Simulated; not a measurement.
**CrCuSe2 under changes of volume**

One of the cells (18.890 Å³/atom); the others are scaled copies at fixed shape and fractional positions:

```
CELL_PARAMETERS angstrom
1.83800 1.06117 6.45667
-1.83800 1.06117 6.45667
0.00000 -2.12234 6.45667
ATOMIC_POSITIONS crystal
Se 0.26100 0.26100 0.26100
Se 0.73900 0.73900 0.73900
Cu 0.85600 0.85600 0.85600
Cr 0.00000 0.00000 0.00000
```

```yaml
Program: an electronic-structure code
Functional: PBE
Potentials_or_basis: built-in PAW
Cutoff: "420 eV (not typed: the program's choice for these potentials)"
k_mesh: 9 × 9 × 9
Occupations: fermi-dirac, width 0.05 eV
Spin: collinear spin, ferromagnetic start
Starting_moments: "[0.0, 0.0, 0.6, 3.0] μB"
```

| volume (Å³/atom) | energy over the lowest point (meV/atom) | pressure (GPa) | moment (μB per cell) | largest force (eV/Å) |
| --- | --- | --- | --- | --- |
| 17.757 | 36.05 | 8.0 | 2.98 | 0.830 |
| 18.134 | 19.78 | 5.7 | 2.99 | 0.820 |
| 18.512 | 8.69 | 3.7 | 3.00 | 0.807 |
| 18.890 | 2.25 | 1.8 | 3.00 | 0.794 |
| 19.268 | 0.00 | 0.1 | 3.00 | 0.800 |
| 19.646 | ? | ? | ? | ? |
| 20.023 | 6.31 | -2.7 | 3.00 | 0.813 |

What does the run at 19.646 Å³/atom give?

Energy over the lowest point 1.49 meV/atom; pressure -1.4 GPa; moment 3.00 μB per cell; largest force 0.807 eV/Å.

Worked out: A Birch-Murnaghan fit of order 3 (a polynomial in V^(-2/3)) to the other rows has its minimum at 19.30 Å³/atom with B0 = V·E''(V) = 80 GPa and B' = 4.6 at fixed shape and positions, which overstates the stiffness. It gives 1.49 meV/atom at 19.646 Å³/atom, against the run's 1.49, and -dE/dV = -1.4 GPa, against -1.4. 

Energies are extrapolated to zero smearing.

Caveats: only a ferromagnetic start was run, and an antiferromagnetic order may lie lower in energy.

Run times: 7 timed runs behind this (PBE single point; inputs of 4 atoms) took 78 s to 1.9 min of wall time each (median 82 s), on one thread of Intel Xeon at 2.3 GHz. Launch command: `dft run input.yaml --threads 1 --pin off --max-ram 3584MiB --backend cpu --events-out ev --progress --plain --runs-dir out`. The hosts were shared, so the times are rough. The program was a development build.
